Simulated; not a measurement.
**TiC (quintet): PBE, BLYP, r2SCAN, B97M-V, PBE0, B3LYP over vertical spin and charge gaps, def2-QZVPP**

How well do these functionals follow the top wave-function level for TiC (quintet) over vertical spin and charge gaps?

The runs use an electronic-structure code, Gaussian basis; def2-QZVPP, all electrons in the functionals.

To be run: PBE, BLYP, r2SCAN, B97M-V, PBE0, B3LYP, at charge 0, quintet; charge 0, triplet; charge 0, septet; charge 1, quartet; charge 1, sextet.

### 1 The geometry

The geometry is a PBE0/def2-TZVP stationary point (not a proven minimum).

2 atoms, charge 0, spin multiplicity 5.

Atoms are counted from 1 here; the program's logs count them from 0.

Bond lengths: Ti1–C2 1.805 Å.

No dispersion term is added; B97M-V holds VV10 nonlocal correlation. B3LYP takes the VWN-RPA correlation.

The geometry shown and the zero of energy belong to the point charge 0, quintet. The yardstick, UCCSD(T), and other wave-function levels (R restricted, U unrestricted, valence and pair active spaces) come from earlier runs.

### 2 PBE, charge 0, quintet

The input, in.yaml:

```yaml
crystal:
  periodic: [false, false, false]
  atoms:
    - {symbol: Ti, position_ang: [0.000000, 0.000000, 0.000000]}
    - {symbol: C, position_ang: [0.000000, 0.000000, 1.805200]}
basis:
  gaussian: {orbitals: "def2-QZVPP.json"}
magnetization: {spin_polarized: true, initial_magnetization: 4}
hamiltonian: {xc: {name: PBE}}
output: {orbitals: {seedname: orbitals}}
```

Command:

```bash
$ dft run in.yaml --threads 2 --pin off --events-out ev --progress --plain --max-ram 23808MiB --backend cuda --devices 0, --max-vram 18GiB
```

What it wrote, cut to the lines that bear on the results:

```text
Functional definition: PBE
  name "PBE"
  cite "Perdew, Burke & Ernzerhof, Phys. Rev. Lett. 77, 3865 (1996) doi:10.1103/PhysRevLett.77.3865"
  parent pbe
[...]
635 factors; their error is unknown
[...]
mean field -24138.75149198 eV, -887.0827554968 hartree, gradient 3.8e-6 eV, S^2 6.008202; 10 other end points of the search recorded, 0 dependent functions left out
reference -24138.75153506 eV, -887.0827570801 hartree; 16, 12 occupied and 134, 138 virtual orbitals, 635 factors
Total energy: -24138.75153506 eV, -887.0827570801 hartree
```

Wall time 6 s (1 × H100 (card shared with other runs) with 2 threads of AMD EPYC 7R13, shared host); peak host memory 0.83 GiB.

From the report: ⟨S²⟩ of the determinant 6.008 (pure quintet: 6.00).

### 3 PBE, charge 0, triplet

in.yaml, as its differences from that of step 2:

```diff
@@ -7,3 +7,3 @@
   gaussian: {orbitals: "def2-QZVPP.json"}
-magnetization: {spin_polarized: true, initial_magnetization: 4}
+magnetization: {spin_polarized: true, initial_magnetization: 2}
 hamiltonian: {xc: {name: PBE}}
```

Same command.

What it wrote, cut to the lines that bear on the results:

```text
Functional definition: PBE
  name "PBE"
  cite "Perdew, Burke & Ernzerhof, Phys. Rev. Lett. 77, 3865 (1996) doi:10.1103/PhysRevLett.77.3865"
  parent pbe
[...]
635 factors; their error is unknown
[...]
mean field -24139.20980114 eV, -887.0995980478 hartree, gradient 6.6e-6 eV, S^2 2.010858; 5 other end points of the search recorded, 0 dependent functions left out
reference -24139.20984285 eV, -887.0995995808 hartree; 15, 13 occupied and 135, 137 virtual orbitals, 635 factors
Total energy: -24139.20984285 eV, -887.0995995808 hartree
```

It took 8 s on 1 × H100 (card shared with other runs) with 2 threads of AMD EPYC 7R13, shared host; peak host memory 0.81 GiB.

From the report: ⟨S²⟩ of the determinant 2.011 (pure triplet: 2.00).

From charge 0, quintet: -44.2 kJ/mol.

### 4 PBE, charge 0, septet

in.yaml, as its differences from that of step 3:

```diff
@@ -7,3 +7,3 @@
   gaussian: {orbitals: "def2-QZVPP.json"}
-magnetization: {spin_polarized: true, initial_magnetization: 2}
+magnetization: {spin_polarized: true, initial_magnetization: 6}
 hamiltonian: {xc: {name: PBE}}
```

Launched as before.

What it wrote, cut to the lines that bear on the results:

```text
Functional definition: PBE
  name "PBE"
  cite "Perdew, Burke & Ernzerhof, Phys. Rev. Lett. 77, 3865 (1996) doi:10.1103/PhysRevLett.77.3865"
  parent pbe
[...]
635 factors; their error is unknown
[...]
mean field -24137.26301006 eV, -887.0280547952 hartree, gradient 1.3e-5 eV, S^2 12.001670; 15 other end points of the search recorded, 0 dependent functions left out
reference -24137.26305723 eV, -887.0280565286 hartree; 17, 11 occupied and 133, 139 virtual orbitals, 635 factors
Total energy: -24137.26305723 eV, -887.0280565286 hartree
```

It took 8.5 s on 1 × H100 (card shared with other runs) with 2 threads of AMD EPYC 7R13, shared host; peak host memory 0.82 GiB.

From the report: ⟨S²⟩ of the determinant 12.002 (pure septet: 12.00).

From charge 0, quintet: +143.6 kJ/mol.

### 5 PBE, charge 1, quartet

in.yaml, as its differences from that of step 4:

```diff
@@ -7,3 +7,4 @@
   gaussian: {orbitals: "def2-QZVPP.json"}
-magnetization: {spin_polarized: true, initial_magnetization: 6}
+total_charge: 1
+magnetization: {spin_polarized: true, initial_magnetization: 3}
 hamiltonian: {xc: {name: PBE}}
```

Same command.

What it wrote, cut to the lines that bear on the results:

```text
Functional definition: PBE
  name "PBE"
  cite "Perdew, Burke & Ernzerhof, Phys. Rev. Lett. 77, 3865 (1996) doi:10.1103/PhysRevLett.77.3865"
  parent pbe
[...]
635 factors; their error is unknown
[...]
mean field -24131.98235025 eV, -886.8339941267 hartree, gradient 2.3e-6 eV, S^2 3.754942; 10 other end points of the search recorded, 0 dependent functions left out
reference -24131.98239219 eV, -886.8339956678 hartree; 15, 12 occupied and 135, 138 virtual orbitals, 635 factors
Total energy: -24131.98239219 eV, -886.8339956678 hartree
```

Run time: 6 s. Hardware: 1 × H100 (card shared with other runs) with 2 threads of AMD EPYC 7R13, shared host; peak host memory 0.82 GiB.

From the report: ⟨S²⟩ of the determinant 3.755 (pure quartet: 3.75).

From charge 0, quintet: +653.1 kJ/mol.

### 6 PBE, charge 1, sextet

in.yaml, as its differences from that of step 5:

```diff
@@ -8,3 +8,3 @@
 total_charge: 1
-magnetization: {spin_polarized: true, initial_magnetization: 3}
+magnetization: {spin_polarized: true, initial_magnetization: 5}
 hamiltonian: {xc: {name: PBE}}
```

The command is unchanged.

What it wrote, cut to the lines that bear on the results:

```text
Functional definition: PBE
  name "PBE"
  cite "Perdew, Burke & Ernzerhof, Phys. Rev. Lett. 77, 3865 (1996) doi:10.1103/PhysRevLett.77.3865"
  parent pbe
[...]
635 factors; their error is unknown
[...]
mean field -24130.82947064 eV, -886.7916265823 hartree, gradient 1.6e-5 eV, S^2 8.751265; 14 other end points of the search recorded, 0 dependent functions left out
reference -24130.82951806 eV, -886.7916283249 hartree; 16, 11 occupied and 134, 139 virtual orbitals, 635 factors
Total energy: -24130.82951806 eV, -886.7916283249 hartree
```

Wall time 10 s (1 × H100 (card shared with other runs) with 2 threads of AMD EPYC 7R13, shared host); peak host memory 0.82 GiB.

From the report: ⟨S²⟩ of the determinant 8.751 (pure sextet: 8.75).

From charge 0, quintet: +764.4 kJ/mol.

### 7 BLYP, charge 0, quintet

The input, in.yaml:

```yaml
crystal:
  periodic: [false, false, false]
  atoms:
    - {symbol: Ti, position_ang: [0.000000, 0.000000, 0.000000]}
    - {symbol: C, position_ang: [0.000000, 0.000000, 1.805200]}
basis:
  gaussian: {orbitals: "def2-QZVPP.json"}
magnetization: {spin_polarized: true, initial_magnetization: 4}
hamiltonian: {xc: {name: BLYP}}
```

The command is unchanged.

What it wrote, cut to the lines that bear on the results:

```text
Functional definition: BLYP
  name "BLYP"
  cite "Becke, Phys. Rev. A 38, 3098 (1988) doi:10.1103/PhysRevA.38.3098"
  cite "Lee, Yang & Parr, Phys. Rev. B 37, 785 (1988) doi:10.1103/PhysRevB.37.785"
[...]
635 factors; their error is unknown
[...]
mean field -24146.74931224 eV, -887.3766699703 hartree, gradient 3.7e-6 eV, S^2 6.006261; 8 other end points of the search recorded, 0 dependent functions left out
reference -24146.74955897 eV, -887.3766790375 hartree; 16, 12 occupied and 134, 138 virtual orbitals, 635 factors
Total energy: -24146.74955897 eV, -887.3766790375 hartree
```

Run time: 5.5 s. Hardware: 1 × H100 (card shared with other runs) with 2 threads of AMD EPYC 7R13, shared host; peak host memory 0.81 GiB.

From the report: ⟨S²⟩ of the determinant 6.006 (pure quintet: 6.00).

### 8 BLYP, charge 0, triplet

in.yaml, as its differences from that of step 7:

```diff
@@ -7,3 +7,3 @@
   gaussian: {orbitals: "def2-QZVPP.json"}
-magnetization: {spin_polarized: true, initial_magnetization: 4}
+magnetization: {spin_polarized: true, initial_magnetization: 2}
 hamiltonian: {xc: {name: BLYP}}
```

The command is unchanged.

What it wrote, cut to the lines that bear on the results:

```text
Functional definition: BLYP
  name "BLYP"
  cite "Becke, Phys. Rev. A 38, 3098 (1988) doi:10.1103/PhysRevA.38.3098"
  cite "Lee, Yang & Parr, Phys. Rev. B 37, 785 (1988) doi:10.1103/PhysRevB.37.785"
[...]
635 factors; their error is unknown
[...]
mean field -24147.25368667 eV, -887.3952053887 hartree, gradient 8.1e-6 eV, S^2 2.004907; 8 other end points of the search recorded, 0 dependent functions left out
reference -24147.25393059 eV, -887.3952143526 hartree; 15, 13 occupied and 135, 137 virtual orbitals, 635 factors
Total energy: -24147.25393059 eV, -887.3952143526 hartree
```

Run time: 5.5 s. Hardware: 1 × H100 (card shared with other runs) with 2 threads of AMD EPYC 7R13, shared host; peak host memory 0.83 GiB.

From the report: ⟨S²⟩ of the determinant 2.005 (pure triplet: 2.00).

From charge 0, quintet: -48.7 kJ/mol.

### 9 BLYP, charge 0, septet

in.yaml, as its differences from that of step 8:

```diff
@@ -7,3 +7,3 @@
   gaussian: {orbitals: "def2-QZVPP.json"}
-magnetization: {spin_polarized: true, initial_magnetization: 2}
+magnetization: {spin_polarized: true, initial_magnetization: 6}
 hamiltonian: {xc: {name: BLYP}}
```

Launched as before.

What it wrote, cut to the lines that bear on the results:

```text
Functional definition: BLYP
  name "BLYP"
  cite "Becke, Phys. Rev. A 38, 3098 (1988) doi:10.1103/PhysRevA.38.3098"
  cite "Lee, Yang & Parr, Phys. Rev. B 37, 785 (1988) doi:10.1103/PhysRevB.37.785"
[...]
635 factors; their error is unknown
[...]
mean field -24145.06712587 eV, -887.3148507615 hartree, gradient 2.0e-5 eV, S^2 12.002264; 13 other end points of the search recorded, 0 dependent functions left out
reference -24145.06738213 eV, -887.3148601787 hartree; 17, 11 occupied and 133, 139 virtual orbitals, 635 factors
Total energy: -24145.06738213 eV, -887.3148601787 hartree
```

It took 7 s on 1 × H100 (card shared with other runs) with 2 threads of AMD EPYC 7R13, shared host; peak host memory 0.81 GiB.

From the report: ⟨S²⟩ of the determinant 12.002 (pure septet: 12.00).

From charge 0, quintet: +162.3 kJ/mol.

### 10 BLYP, charge 1, quartet

in.yaml, as its differences from that of step 9:

```diff
@@ -7,3 +7,4 @@
   gaussian: {orbitals: "def2-QZVPP.json"}
-magnetization: {spin_polarized: true, initial_magnetization: 6}
+total_charge: 1
+magnetization: {spin_polarized: true, initial_magnetization: 3}
 hamiltonian: {xc: {name: BLYP}}
```

The command is unchanged.

What it wrote, cut to the lines that bear on the results:

```text
Functional definition: BLYP
  name "BLYP"
  cite "Becke, Phys. Rev. A 38, 3098 (1988) doi:10.1103/PhysRevA.38.3098"
  cite "Lee, Yang & Parr, Phys. Rev. B 37, 785 (1988) doi:10.1103/PhysRevB.37.785"
[...]
635 factors; their error is unknown
[...]
mean field -24140.07094152 eV, -887.1312443729 hartree, gradient 3.5e-6 eV, S^2 3.754545; 13 other end points of the search recorded, 0 dependent functions left out
reference -24140.07121205 eV, -887.1312543147 hartree; 15, 12 occupied and 135, 138 virtual orbitals, 635 factors
Total energy: -24140.07121205 eV, -887.1312543147 hartree
```

Wall time 5 s (1 × H100 (card shared with other runs) with 2 threads of AMD EPYC 7R13, shared host); peak host memory 0.81 GiB.

From the report: ⟨S²⟩ of the determinant 3.755 (pure quartet: 3.75).

From charge 0, quintet: +644.4 kJ/mol.

### 11 BLYP, charge 1, sextet

in.yaml, as its differences from that of step 10:

```diff
@@ -8,3 +8,3 @@
 total_charge: 1
-magnetization: {spin_polarized: true, initial_magnetization: 3}
+magnetization: {spin_polarized: true, initial_magnetization: 5}
 hamiltonian: {xc: {name: BLYP}}
```

The command is unchanged.

What it wrote, cut to the lines that bear on the results:

```text
Functional definition: BLYP
  name "BLYP"
  cite "Becke, Phys. Rev. A 38, 3098 (1988) doi:10.1103/PhysRevA.38.3098"
  cite "Lee, Yang & Parr, Phys. Rev. B 37, 785 (1988) doi:10.1103/PhysRevB.37.785"
[...]
635 factors; their error is unknown
[...]
mean field -24138.80903432 eV, -887.0848701389 hartree, gradient 5.1e-6 eV, S^2 8.751617; 16 other end points of the search recorded, 0 dependent functions left out
reference -24138.80930033 eV, -887.0848799145 hartree; 16, 11 occupied and 134, 139 virtual orbitals, 635 factors
Total energy: -24138.80930033 eV, -887.0848799145 hartree
```

Wall time 17 s (1 × H100 (card shared with other runs) with 2 threads of AMD EPYC 7R13, shared host); peak host memory 0.81 GiB.

From the report: ⟨S²⟩ of the determinant 8.752 (pure sextet: 8.75).

From charge 0, quintet: +766.1 kJ/mol.

### 12 r2SCAN, charge 0, quintet

The input, in.yaml:

```yaml
crystal:
  periodic: [false, false, false]
  atoms:
    - {symbol: Ti, position_ang: [0.000000, 0.000000, 0.000000]}
    - {symbol: C, position_ang: [0.000000, 0.000000, 1.805200]}
basis:
  gaussian: {orbitals: "def2-QZVPP.json"}
magnetization: {spin_polarized: true, initial_magnetization: 4}
hamiltonian: {xc: {name: r2SCAN}}
```

Same command.

What it wrote, cut to the lines that bear on the results:

```text
Functional definition: r2SCAN
  name "r2SCAN"
  cite "Furness, Kaplan, Ning, Perdew & Sun, J. Phys. Chem. Lett. 11, 8208 (2020) doi:10.1021/acs.jpclett.0c02405"
  cite "Furness, Kaplan, Ning, Perdew & Sun, J. Phys. Chem. Lett. 11, 9248 (2020) doi:10.1021/acs.jpclett.0c03077"
  parent r2scan
[...]
635 factors; their error is unknown
[...]
mean field -24144.68325806 eV, -887.3007438797 hartree, gradient 1.7e-6 eV, S^2 6.021073; 13 other end points of the search recorded, 0 dependent functions left out
reference -24144.68328080 eV, -887.3007447152 hartree; 16, 12 occupied and 134, 138 virtual orbitals, 635 factors
Total energy: -24144.68328080 eV, -887.3007447152 hartree
```

It took 6.5 s on 1 × H100 (card shared with other runs) with 2 threads of AMD EPYC 7R13, shared host; peak host memory 0.85 GiB.

From the report: ⟨S²⟩ of the determinant 6.021 (pure quintet: 6.00).

### 13 r2SCAN, charge 0, triplet

in.yaml, as its differences from that of step 12:

```diff
@@ -7,3 +7,3 @@
   gaussian: {orbitals: "def2-QZVPP.json"}
-magnetization: {spin_polarized: true, initial_magnetization: 4}
+magnetization: {spin_polarized: true, initial_magnetization: 2}
 hamiltonian: {xc: {name: r2SCAN}}
```

Same command.

What it wrote, cut to the lines that bear on the results:

```text
Functional definition: r2SCAN
  name "r2SCAN"
  cite "Furness, Kaplan, Ning, Perdew & Sun, J. Phys. Chem. Lett. 11, 8208 (2020) doi:10.1021/acs.jpclett.0c02405"
  cite "Furness, Kaplan, Ning, Perdew & Sun, J. Phys. Chem. Lett. 11, 9248 (2020) doi:10.1021/acs.jpclett.0c03077"
  parent r2scan
[...]
635 factors; their error is unknown
[...]
mean field -24144.78491924 eV, -887.3044798590 hartree, gradient 1.0e-5 eV, S^2 2.063579; 11 other end points of the search recorded, 0 dependent functions left out
reference -24144.78494307 eV, -887.3044807347 hartree; 15, 13 occupied and 135, 137 virtual orbitals, 635 factors
Total energy: -24144.78494307 eV, -887.3044807347 hartree
```

Run time: 7.5 s. Hardware: 1 × H100 (card shared with other runs) with 2 threads of AMD EPYC 7R13, shared host; peak host memory 0.85 GiB.

From the report: ⟨S²⟩ of the determinant 2.064 (pure triplet: 2.00).

From charge 0, quintet: -9.8 kJ/mol.

### 14 r2SCAN, charge 0, septet

in.yaml, as its differences from that of step 13:

```diff
@@ -7,3 +7,3 @@
   gaussian: {orbitals: "def2-QZVPP.json"}
-magnetization: {spin_polarized: true, initial_magnetization: 2}
+magnetization: {spin_polarized: true, initial_magnetization: 6}
 hamiltonian: {xc: {name: r2SCAN}}
```

Same command.

What it wrote, cut to the lines that bear on the results:

```text
Functional definition: r2SCAN
  name "r2SCAN"
  cite "Furness, Kaplan, Ning, Perdew & Sun, J. Phys. Chem. Lett. 11, 8208 (2020) doi:10.1021/acs.jpclett.0c02405"
  cite "Furness, Kaplan, Ning, Perdew & Sun, J. Phys. Chem. Lett. 11, 9248 (2020) doi:10.1021/acs.jpclett.0c03077"
  parent r2scan
[...]
635 factors; their error is unknown
[...]
mean field -24143.53252483 eV, -887.2584552134 hartree, gradient 1.7e-5 eV, S^2 12.003520; 20 other end points of the search recorded, 0 dependent functions left out
reference -24143.53254870 eV, -887.2584560905 hartree; 17, 11 occupied and 133, 139 virtual orbitals, 635 factors
Total energy: -24143.53254870 eV, -887.2584560905 hartree
```

It took 8.5 s on 1 × H100 (card shared with other runs) with 2 threads of AMD EPYC 7R13, shared host; peak host memory 0.85 GiB.

From the report: ⟨S²⟩ of the determinant 12.004 (pure septet: 12.00).

From charge 0, quintet: +111.0 kJ/mol.

### 15 r2SCAN, charge 1, quartet

in.yaml, as its differences from that of step 14:

```diff
@@ -7,3 +7,4 @@
   gaussian: {orbitals: "def2-QZVPP.json"}
-magnetization: {spin_polarized: true, initial_magnetization: 6}
+total_charge: 1
+magnetization: {spin_polarized: true, initial_magnetization: 3}
 hamiltonian: {xc: {name: r2SCAN}}
```

Same command.

What it wrote, cut to the lines that bear on the results:

```text
Functional definition: r2SCAN
  name "r2SCAN"
  cite "Furness, Kaplan, Ning, Perdew & Sun, J. Phys. Chem. Lett. 11, 8208 (2020) doi:10.1021/acs.jpclett.0c02405"
  cite "Furness, Kaplan, Ning, Perdew & Sun, J. Phys. Chem. Lett. 11, 9248 (2020) doi:10.1021/acs.jpclett.0c03077"
  parent r2scan
[...]
635 factors; their error is unknown
[...]
mean field -24137.89131177 eV, -887.0511444570 hartree, gradient 6.0e-6 eV, S^2 3.768251; 11 other end points of the search recorded, 0 dependent functions left out
reference -24137.89132695 eV, -887.0511450150 hartree; 15, 12 occupied and 135, 138 virtual orbitals, 635 factors
Total energy: -24137.89132695 eV, -887.0511450150 hartree
```

Run time: 5.5 s. Hardware: 1 × H100 (card shared with other runs) with 2 threads of AMD EPYC 7R13, shared host; peak host memory 0.84 GiB.

From the report: ⟨S²⟩ of the determinant 3.768 (pure quartet: 3.75).

From charge 0, quintet: +655.3 kJ/mol.

### 16 r2SCAN, charge 1, sextet

in.yaml, as its differences from that of step 15:

```diff
@@ -8,3 +8,3 @@
 total_charge: 1
-magnetization: {spin_polarized: true, initial_magnetization: 3}
+magnetization: {spin_polarized: true, initial_magnetization: 5}
 hamiltonian: {xc: {name: r2SCAN}}
```

Launched as before.

What it wrote, cut to the lines that bear on the results:

```text
Functional definition: r2SCAN
  name "r2SCAN"
  cite "Furness, Kaplan, Ning, Perdew & Sun, J. Phys. Chem. Lett. 11, 8208 (2020) doi:10.1021/acs.jpclett.0c02405"
  cite "Furness, Kaplan, Ning, Perdew & Sun, J. Phys. Chem. Lett. 11, 9248 (2020) doi:10.1021/acs.jpclett.0c03077"
  parent r2scan
[...]
635 factors; their error is unknown
[...]
mean field -24137.10287764 eV, -887.0221700372 hartree, gradient 2.0e-6 eV, S^2 8.752636; 14 other end points of the search recorded, 0 dependent functions left out
reference -24137.10289530 eV, -887.0221706863 hartree; 16, 11 occupied and 134, 139 virtual orbitals, 635 factors
Total energy: -24137.10289530 eV, -887.0221706863 hartree
```

Wall time 11 s (1 × H100 (card shared with other runs) with 2 threads of AMD EPYC 7R13, shared host); peak host memory 0.85 GiB.

From the report: ⟨S²⟩ of the determinant 8.753 (pure sextet: 8.75).

From charge 0, quintet: +731.4 kJ/mol.

### 17 B97M-V, charge 0, quintet

The input, in.yaml:

```yaml
crystal:
  periodic: [false, false, false]
  atoms:
    - {symbol: Ti, position_ang: [0.000000, 0.000000, 0.000000]}
    - {symbol: C, position_ang: [0.000000, 0.000000, 1.805200]}
basis:
  gaussian: {orbitals: "def2-QZVPP.json"}
magnetization: {spin_polarized: true, initial_magnetization: 4}
hamiltonian: {xc: {name: B97M-V}}
```

Same command.

What it wrote, cut to the lines that bear on the results:

```text
Functional definition: B97M-V
  name "B97M-V"
  cite "Mardirossian & Head-Gordon, J. Chem. Phys. 142, 074111 (2015) doi:10.1063/1.4907719"
  cite "Becke, J. Chem. Phys. 107, 8554 (1997) doi:10.1063/1.475007"
  cite "Vydrov & Van Voorhis, J. Chem. Phys. 133, 244103 (2010) doi:10.1063/1.3521275"
  # Of w^i u^j: cxij and so on, Table III.
[...]
  gx(w, u) = cx00 + cx01*u + cx02*u^2 + (cx10 + cx11*u)*w
[...]
  gos(w, u) = cos00 + cos01*u + cos03*u^3 + cos10*w + cos32*w^3*u^2
[...]
      + integral(e_c_pw_mod_opposite_spin*gos(b97_w_opposite, b97_u_opposite)) + vv10(b, c)
635 factors; their error is unknown
[...]
mean field -24140.32438783 eV, -887.1405583532 hartree, gradient 5.6e-6 eV, S^2 6.016989; 8 other end points of the search recorded, 0 dependent functions left out
reference -24140.32444719 eV, -887.1405605347 hartree; 16, 12 occupied and 134, 138 virtual orbitals, 635 factors
Total energy: -24140.32444719 eV, -887.1405605347 hartree
```

Run time: 12 s. Hardware: 1 × H100 (card shared with other runs) with 2 threads of AMD EPYC 7R13, shared host; peak host memory 0.92 GiB.

From the report: ⟨S²⟩ of the determinant 6.017 (pure quintet: 6.00).

### 18 B97M-V, charge 0, triplet

in.yaml, as its differences from that of step 17:

```diff
@@ -7,3 +7,3 @@
   gaussian: {orbitals: "def2-QZVPP.json"}
-magnetization: {spin_polarized: true, initial_magnetization: 4}
+magnetization: {spin_polarized: true, initial_magnetization: 2}
 hamiltonian: {xc: {name: B97M-V}}
```

Same command.

What it wrote, cut to the lines that bear on the results:

```text
Functional definition: B97M-V
  name "B97M-V"
  cite "Mardirossian & Head-Gordon, J. Chem. Phys. 142, 074111 (2015) doi:10.1063/1.4907719"
  cite "Becke, J. Chem. Phys. 107, 8554 (1997) doi:10.1063/1.475007"
  cite "Vydrov & Van Voorhis, J. Chem. Phys. 133, 244103 (2010) doi:10.1063/1.3521275"
  # Of w^i u^j: cxij and so on, Table III.
[...]
  gx(w, u) = cx00 + cx01*u + cx02*u^2 + (cx10 + cx11*u)*w
[...]
  gos(w, u) = cos00 + cos01*u + cos03*u^3 + cos10*w + cos32*w^3*u^2
[...]
      + integral(e_c_pw_mod_opposite_spin*gos(b97_w_opposite, b97_u_opposite)) + vv10(b, c)
635 factors; their error is unknown
[...]
mean field -24140.25929747 eV, -887.1381663264 hartree, gradient 1.8e-6 eV, S^2 2.023782; 12 other end points of the search recorded, 0 dependent functions left out
reference -24140.25935624 eV, -887.1381684863 hartree; 15, 13 occupied and 135, 137 virtual orbitals, 635 factors
Total energy: -24140.25935624 eV, -887.1381684863 hartree
```

It took 13 s on 1 × H100 (card shared with other runs) with 2 threads of AMD EPYC 7R13, shared host; peak host memory 0.95 GiB.

From the report: ⟨S²⟩ of the determinant 2.024 (pure triplet: 2.00).

From charge 0, quintet: +6.3 kJ/mol.

(Continued in part 2 of 2.)
